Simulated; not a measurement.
# BH7SSi2: a spread of methods and bases

Aim: run BH7SSi2 under a spread of inputs, and see what each costs and gives.

Computed with an electronic-structure code, Gaussian basis. Level: the settings change from run to run.

**1. The relaxed structure**

The geometry comes from an earlier relaxation with PBE0-D4 in a triple-zeta def2 set; it is a stationary point, not always the lowest conformer.

11 atoms, charge 0, spin multiplicity 1.

Atoms are counted from 1 here; the program's logs count them from 0.

Bond lengths: B1–Si2 2.075 Å, B1–Si4 2.075 Å, B1–H5 1.215 Å, B1–H6 1.198 Å, B1–H10 1.215 Å, Si2–S3 2.143 Å, Si2–Si4 2.450 Å, Si2–H7 1.478 Å, Si2–H8 1.481 Å, S3–Si4 2.143 Å, Si4–H9 1.481 Å, Si4–H11 1.478 Å. Angles: Si2–B1–Si4 72.4°, Si2–B1–H5 75.4°, Si2–B1–H6 107.6°, Si2–B1–H10 132.4°, Si4–B1–H5 132.4°, Si4–B1–H6 107.6°, Si4–B1–H10 75.3°, H5–B1–H6 115.0°, H5–B1–H10 103.5°, H6–B1–H10 115.0°, B1–Si2–S3 107.5°, B1–Si2–Si4 53.8°, B1–Si2–H7 102.0°, B1–Si2–H8 112.0°, S3–Si2–Si4 55.1°, S3–Si2–H7 113.0°, S3–Si2–H8 110.5°, Si4–Si2–H7 131.0° and more.

**2. wB97/pcseg-2**

Options: a grid of angular degree 23.

File in.yaml:

```yaml
crystal:
  periodic: [false, false, false]
  atoms:
    - {symbol: B, position_ang: [-0.989390, 0.384417, -0.245277]}
    - {symbol: Si, position_ang: [1.040506, 0.808239, -0.320738]}
    - {symbol: S, position_ang: [2.032399, -0.559212, 0.998394]}
    - {symbol: Si, position_ang: [0.015846, -1.195541, 0.648566]}
    - {symbol: H, position_ang: [-0.835821, 0.959010, -1.304956]}
    - {symbol: H, position_ang: [-1.467036, 1.050992, 0.627513]}
    - {symbol: H, position_ang: [1.079687, 2.205576, 0.158497]}
    - {symbol: H, position_ang: [1.581500, 0.688039, -1.694227]}
    - {symbol: H, position_ang: [-0.004446, -2.413602, -0.193762]}
    - {symbol: H, position_ang: [-1.632333, -0.601403, -0.548158]}
    - {symbol: H, position_ang: [-0.755613, -1.383516, 1.894848]}
basis:
  gaussian: {orbitals: pcseg-2, final_grid: {core_spheres: 8, valence_spheres: 7, degree: 23}}
hamiltonian: {xc: {name: wB97}}
```

Command:

```bash
$ dft run in.yaml --threads 4 --pin off --events-out ev --progress --plain --max-ram 10444MiB
```

Output:

```text
Functional definition: wB97
  name "wB97"
  cite "Chai & Head-Gordon, J. Chem. Phys. 128, 084106 (2008) doi:10.1063/1.2834918"
  cite "Becke, J. Chem. Phys. 107, 8554 (1997) doi:10.1063/1.475007"
  parameter omega = 0.4/bohr
  parameter cx1 = 1.13116
  parameter cx2 = -2.74915
  parameter cx3 = 12.0900
  parameter cx4 = -5.71642
  parameter css1 = -2.55352
  parameter css2 = 11.8926
  parameter css3 = -26.9452
  parameter css4 = 17.0927
  parameter cos1 = 3.99051
  parameter cos2 = -17.0066
  parameter cos3 = 1.07292
  parameter cos4 = 8.88211
  # The coefficients of nought are those of the uniform gas.
  exchange = spin_sum(e_x_unif_sr(omega)*poly(b97_u_x, 1, cx1, cx2, cx3, cx4)) + exact_x_lr(omega)
  correlation = spin_sum(e_c_pw_same_spin*poly(b97_u_same, 1, css1, css2, css3, css4))
      + integral(e_c_pw_opposite_spin*poly(b97_u_opposite, 1, cos1, cos2, cos3, cos4))
1308 factors; their error is unknown
414 factors; integrals over basis functions are off by at most 2.6e-5 eV
mean field evaluation 1: about -27380.6825 eV, gradient 2.3e1 eV
mean field evaluation 2: about -27382.1296 eV, gradient 1.1e1 eV
mean field evaluation 4: about -27382.4627 eV, gradient 4.8e-1 eV
mean field evaluation 8: about -27382.3973 eV, gradient 4.3e-1 eV
mean field evaluation 16: about -27382.3976 eV, gradient 2.0e-5 eV
mean field -27382.39755596 eV, -1006.2845497259 hartree, gradient 2.1e-5 eV, S^2 0.000000; 0 other end points of the search recorded, 0 dependent functions left out
reference -27382.39753558 eV, -1006.2845489770 hartree; 28, 28 occupied and 202, 202 virtual orbitals, 1308 factors
Total energy: -27382.39753558 eV, -1006.2845489770 hartree
```

Run time: 0.8 s. Hardware: 4 threads of AMD EPYC 9R45, shared host; peak memory 0.42 GiB.

**3. SVWN5/ANO-RCC-VTZP**

Set apart from the defaults: atoms shaken by 0.08 Å.

File in.yaml:

```yaml
crystal:
  periodic: [false, false, false]
  atoms:
    - {symbol: B, position_ang: [-0.957285, 0.393785, -0.291141]}
    - {symbol: Si, position_ang: [1.113609, 0.803446, -0.263551]}
    - {symbol: S, position_ang: [1.994442, -0.509101, 0.985777]}
    - {symbol: Si, position_ang: [0.088797, -1.283658, 0.555637]}
    - {symbol: H, position_ang: [-0.690099, 1.009877, -1.327919]}
    - {symbol: H, position_ang: [-1.508593, 0.907301, 0.734714]}
    - {symbol: H, position_ang: [1.070017, 2.151680, 0.115748]}
    - {symbol: H, position_ang: [1.528501, 0.675245, -1.624702]}
    - {symbol: H, position_ang: [0.061510, -2.483322, -0.251575]}
    - {symbol: H, position_ang: [-1.631836, -0.657371, -0.467293]}
    - {symbol: H, position_ang: [-0.778581, -1.296699, 1.988390]}
basis:
  gaussian: {orbitals: ANO-RCC-VTZP}
hamiltonian: {xc: {name: SVWN5}}
```

The command is unchanged.

Output:

```text
Functional definition: SVWN5
  name "SVWN5"
  cite "Dirac, Proc. Camb. Phil. Soc. 26, 376 (1930) doi:10.1017/S0305004100016108"
  cite "Slater, Phys. Rev. 81, 385 (1951) doi:10.1103/PhysRev.81.385"
  cite "Vosko, Wilk & Nusair, Can. J. Phys. 58, 1200 (1980) doi:10.1139/p80-159"
  exchange = slater_x
  correlation = vwn5_c
1703 factors; their error is unknown
mean field evaluation 1: about -27327.9239 eV, gradient 4.8e1 eV
mean field evaluation 2: about -27316.3834 eV, gradient 7.0e1 eV
mean field evaluation 4: about -27335.0783 eV, gradient 7.0e0 eV
mean field evaluation 8: about -27335.2212 eV, gradient 1.6e-1 eV
mean field evaluation 16: about -27335.1612 eV, gradient 4.9e-5 eV
mean field -27335.16115507 eV, -1004.5486440112 hartree, gradient 5.1e-5 eV, S^2 0.000000; 0 other end points of the search recorded, 0 dependent functions left out
reference -27335.16121377 eV, -1004.5486461682 hartree; 28, 28 occupied and 202, 202 virtual orbitals, 1703 factors
Total energy: -27335.16121377 eV, -1004.5486461682 hartree
Relativity: scalar
```

Run time: 1.1 s. Hardware: 4 threads of AMD EPYC 9R45, shared host; peak memory 0.46 GiB.

**4. HSE06/pcseg-2**

Options: multiplicity 3.

File in.yaml:

```yaml
crystal:
  periodic: [false, false, false]
  atoms:
    - {symbol: B, position_ang: [-0.989390, 0.384417, -0.245277]}
    - {symbol: Si, position_ang: [1.040506, 0.808239, -0.320738]}
    - {symbol: S, position_ang: [2.032399, -0.559212, 0.998394]}
    - {symbol: Si, position_ang: [0.015846, -1.195541, 0.648566]}
    - {symbol: H, position_ang: [-0.835821, 0.959010, -1.304956]}
    - {symbol: H, position_ang: [-1.467036, 1.050992, 0.627513]}
    - {symbol: H, position_ang: [1.079687, 2.205576, 0.158497]}
    - {symbol: H, position_ang: [1.581500, 0.688039, -1.694227]}
    - {symbol: H, position_ang: [-0.004446, -2.413602, -0.193762]}
    - {symbol: H, position_ang: [-1.632333, -0.601403, -0.548158]}
    - {symbol: H, position_ang: [-0.755613, -1.383516, 1.894848]}
basis:
  gaussian: {orbitals: pcseg-2}
magnetization: {spin_polarized: true, initial_magnetization: 2}
hamiltonian: {xc: {name: HSE06}}
output: {forces: true}
```

Launched as before.

Output:

```text
Functional definition: HSE06
  name "HSE06"
  cite "Heyd, Scuseria & Ernzerhof, J. Chem. Phys. 118, 8207 (2003) doi:10.1063/1.1564060"
  cite "Krukau, Vydrov, Izmaylov & Scuseria, J. Chem. Phys. 125, 224106 (2006) doi:10.1063/1.2404663"
  cite "Heyd & Scuseria, J. Chem. Phys. 120, 7274 (2004) doi:10.1063/1.1668634"
  cite "Ernzerhof & Perdew, J. Chem. Phys. 109, 3313 (1998) doi:10.1063/1.476928"
  cite "Perdew, Burke & Ernzerhof, Phys. Rev. Lett. 77, 3865 (1996) doi:10.1103/PhysRevLett.77.3865"
  parent pbe
  parameter a = 0.25
  parameter omega = 0.11/bohr
  # The whole range is PBE's own exchange, as in plane waves. The composition of these papers is wPBEh.
  exchange = pbe_x - a*pbe_x_sr(omega) + a*exact_x_sr(omega)
  correlation = pbe_c
1411 factors; their error is unknown
96 factors; integrals over basis functions are off by at most 6.4e-7 eV
mean field evaluation 1: about -27356.5842 eV, gradient 3.7e1 eV
mean field evaluation 2: about -27318.2584 eV, gradient 7.7e1 eV
mean field evaluation 4: about -27365.0930 eV, gradient 9.4e0 eV
mean field evaluation 8: about -27365.7165 eV, gradient 3.2e-1 eV
mean field evaluation 16: about -27365.8274 eV, gradient 7.1e-3 eV
mean field evaluation 32: about -27365.8274 eV, gradient 2.3e-5 eV
mean field evaluation 64: about -27365.3393 eV, gradient 2.2e-1 eV
mean field -27365.82735582 eV, -1005.6756061025 hartree, gradient 6.1e-6 eV, S^2 2.005992; 10 other end points of the search recorded, 0 dependent functions left out
the calculation of the forces begins
reference -27365.82741512 eV, -1005.6756082817 hartree; 29, 27 occupied and 201, 203 virtual orbitals, 1411 factors
Total energy: -27365.82741512 eV, -1005.6756082817 hartree
Atom 0 at    -0.989390     0.384417    -0.245277 Å, force     0.265449    -0.112335     0.035343 eV/Å
Atom 1 at     1.040506     0.808239    -0.320738 Å, force    -0.599819     2.254277    -1.396733 eV/Å
Atom 2 at     2.032399    -0.559212     0.998394 Å, force     1.797082    -0.373452     1.096350 eV/Å
Atom 3 at     0.015846    -1.195541     0.648566 Å, force    -2.406284    -1.263700     0.292507 eV/Å
Atom 4 at    -0.835821     0.959010    -1.304956 Å, force    -0.083464     0.338198    -0.418449 eV/Å
Atom 5 at    -1.467036     1.050992     0.627513 Å, force     0.178983    -0.016179     0.154552 eV/Å
Atom 6 at     1.079687     2.205576     0.158497 Å, force     0.639675     0.540233    -0.013525 eV/Å
Atom 7 at     1.581500     0.688039    -1.694227 Å, force     0.348889    -0.104411    -0.150335 eV/Å
Atom 8 at    -0.004446    -2.413602    -0.193762 Å, force     0.245492    -0.302685    -0.054467 eV/Å
Atom 9 at    -1.632333    -0.601403    -0.548158 Å, force    -0.425658    -0.334277    -0.092847 eV/Å
Atom 10 at    -0.755613    -1.383516     1.894848 Å, force     0.039655    -0.625670     0.547604 eV/Å
Dipole moment:     0.379592    -0.166105     0.057568 e Å
```

Wall time 10 s (4 threads of AMD EPYC 9R45, shared host); peak memory 1.1 GiB.

Largest force 2.734 eV/Å, dipole 2.01 D, ⟨S²⟩ 2.006.

**5. r2SCAN/cc-pVTZ-DK**

Edit in.yaml of step 4 so:

```diff
@@ -15,5 +15,4 @@
 basis:
-  gaussian: {orbitals: pcseg-2}
-magnetization: {spin_polarized: true, initial_magnetization: 2}
-hamiltonian: {xc: {name: HSE06}}
+  gaussian: {orbitals: cc-pVTZ-DK}
+hamiltonian: {xc: {name: r2SCAN}}
 output: {forces: true}
```

The command is unchanged.

Output:

```text
Functional definition: r2SCAN
  name "r2SCAN"
  cite "Furness, Kaplan, Ning, Perdew & Sun, J. Phys. Chem. Lett. 11, 8208 (2020) doi:10.1021/acs.jpclett.0c02405"
  cite "Furness, Kaplan, Ning, Perdew & Sun, J. Phys. Chem. Lett. 11, 9248 (2020) doi:10.1021/acs.jpclett.0c03077"
  parent r2scan
  parameter k0 = 0.174
  parameter k1 = 0.065
  parameter a1 = 4.9479
  exchange = r2scan_x(k0 = k0, k1 = k1, a1 = a1)
  correlation = r2scan_c
1441 factors; their error is unknown
mean field evaluation 1: about -27438.3994 eV, gradient 4.0e1 eV
mean field evaluation 2: about -27435.4311 eV, gradient 4.6e1 eV
mean field evaluation 4: about -27443.0806 eV, gradient 4.1e0 eV
mean field evaluation 8: about -27443.1279 eV, gradient 6.1e-2 eV
mean field evaluation 16: about -27443.0560 eV, gradient 8.8e-5 eV
mean field -27443.05600610 eV, -1008.5137066529 hartree, gradient 6.5e-6 eV, S^2 0.000000; 0 other end points of the search recorded, 0 dependent functions left out
the calculation of the forces begins
reference -27443.05601947 eV, -1008.5137071441 hartree; 28, 28 occupied and 202, 202 virtual orbitals, 1441 factors
Total energy: -27443.05601947 eV, -1008.5137071441 hartree
Relativity: scalar
Atom 0 at    -0.989390     0.384417    -0.245277 Å, force    -0.141905     0.054981    -0.036857 eV/Å
Atom 1 at     1.040506     0.808239    -0.320738 Å, force    -0.019396     0.102897    -0.090865 eV/Å
Atom 2 at     2.032399    -0.559212     0.998394 Å, force     0.292385    -0.068453     0.167026 eV/Å
Atom 3 at     0.015846    -1.195541     0.648566 Å, force    -0.113079    -0.080740    -0.002053 eV/Å
Atom 4 at    -0.835821     0.959010    -1.304956 Å, force    -0.054069    -0.030304     0.032209 eV/Å
Atom 5 at    -1.467036     1.050992     0.627513 Å, force     0.009459    -0.026727    -0.045435 eV/Å
Atom 6 at     1.079687     2.205576     0.158497 Å, force     0.016472     0.033558     0.002992 eV/Å
Atom 7 at     1.581500     0.688039    -1.694227 Å, force     0.024459     0.006705    -0.031445 eV/Å
Atom 8 at    -0.004446    -2.413602    -0.193762 Å, force     0.000988    -0.039313    -0.009159 eV/Å
Atom 9 at    -1.632333    -0.601403    -0.548158 Å, force    -0.004124     0.068114    -0.015715 eV/Å
Atom 10 at    -0.755613    -1.383516     1.894848 Å, force    -0.011189    -0.020717     0.029302 eV/Å
Dipole moment:    -0.032412    -0.035567    -0.107247 e Å
```

Run time: 1.6 s. Hardware: 4 threads of AMD EPYC 9R45, shared host; peak memory 0.37 GiB.

Largest force 0.344 eV/Å, dipole 0.56 D.

**6. PBE0-DH/6-31++G****

Edit in.yaml of step 5 so:

```diff
@@ -15,4 +15,3 @@
 basis:
-  gaussian: {orbitals: cc-pVTZ-DK}
-hamiltonian: {xc: {name: r2SCAN}}
-output: {forces: true}
+  gaussian: {orbitals: "6-31++G**"}
+hamiltonian: {xc: {name: PBE0-DH}}
```

The command is unchanged.

Output:

```text
Functional definition: PBE0-DH
  name "PBE0-DH"
  cite "Brémond & Adamo, J. Chem. Phys. 135, 024106 (2011) doi:10.1063/1.3604569"
  cite "Perdew, Burke & Ernzerhof, Phys. Rev. Lett. 77, 3865 (1996) doi:10.1103/PhysRevLett.77.3865"
  parameter a = 1/2
  parameter c = 1/8
  exchange = (1 - a)*pbe_x + a*exact_x
  correlation = (1 - c)*pbe_c + c*(mp2_os + mp2_ss)
1134 factors; integrals over basis functions are off by at most 1.4e-3 eV
mean field evaluation 1: about -27361.5800 eV, gradient 3.0e1 eV
mean field evaluation 2: about -27362.0501 eV, gradient 3.0e1 eV
mean field evaluation 4: about -27364.8031 eV, gradient 2.4e0 eV
mean field evaluation 8: about -27364.8309 eV, gradient 9.5e-2 eV
mean field evaluation 16: about -27364.8310 eV, gradient 8.1e-5 eV
mean field -27364.83098826 eV, -1005.6389902699 hartree, gradient 2.8e-6 eV, S^2 0.000000; 0 other end points of the search recorded, 0 dependent functions left out
16 core orbitals not correlated: weight in the atoms' cores, before any rotation towards them, 1.000 or more for the frozen orbitals, at most 0.000 for the correlated occupied ones
reference -27364.83103997 eV, -1005.6389921703 hartree; 12, 12 occupied and 102, 102 virtual orbitals, 1134 factors
second order -15.05460854 eV of doubles, -0.00000000 eV of singles
Total energy: -27366.71286604 eV, -1005.7081480027 hartree
```

Run time: 0.95 s. Hardware: 4 threads of AMD EPYC 9R45, shared host; peak memory 0.29 GiB.

(Part 1 of 2 ends here.)
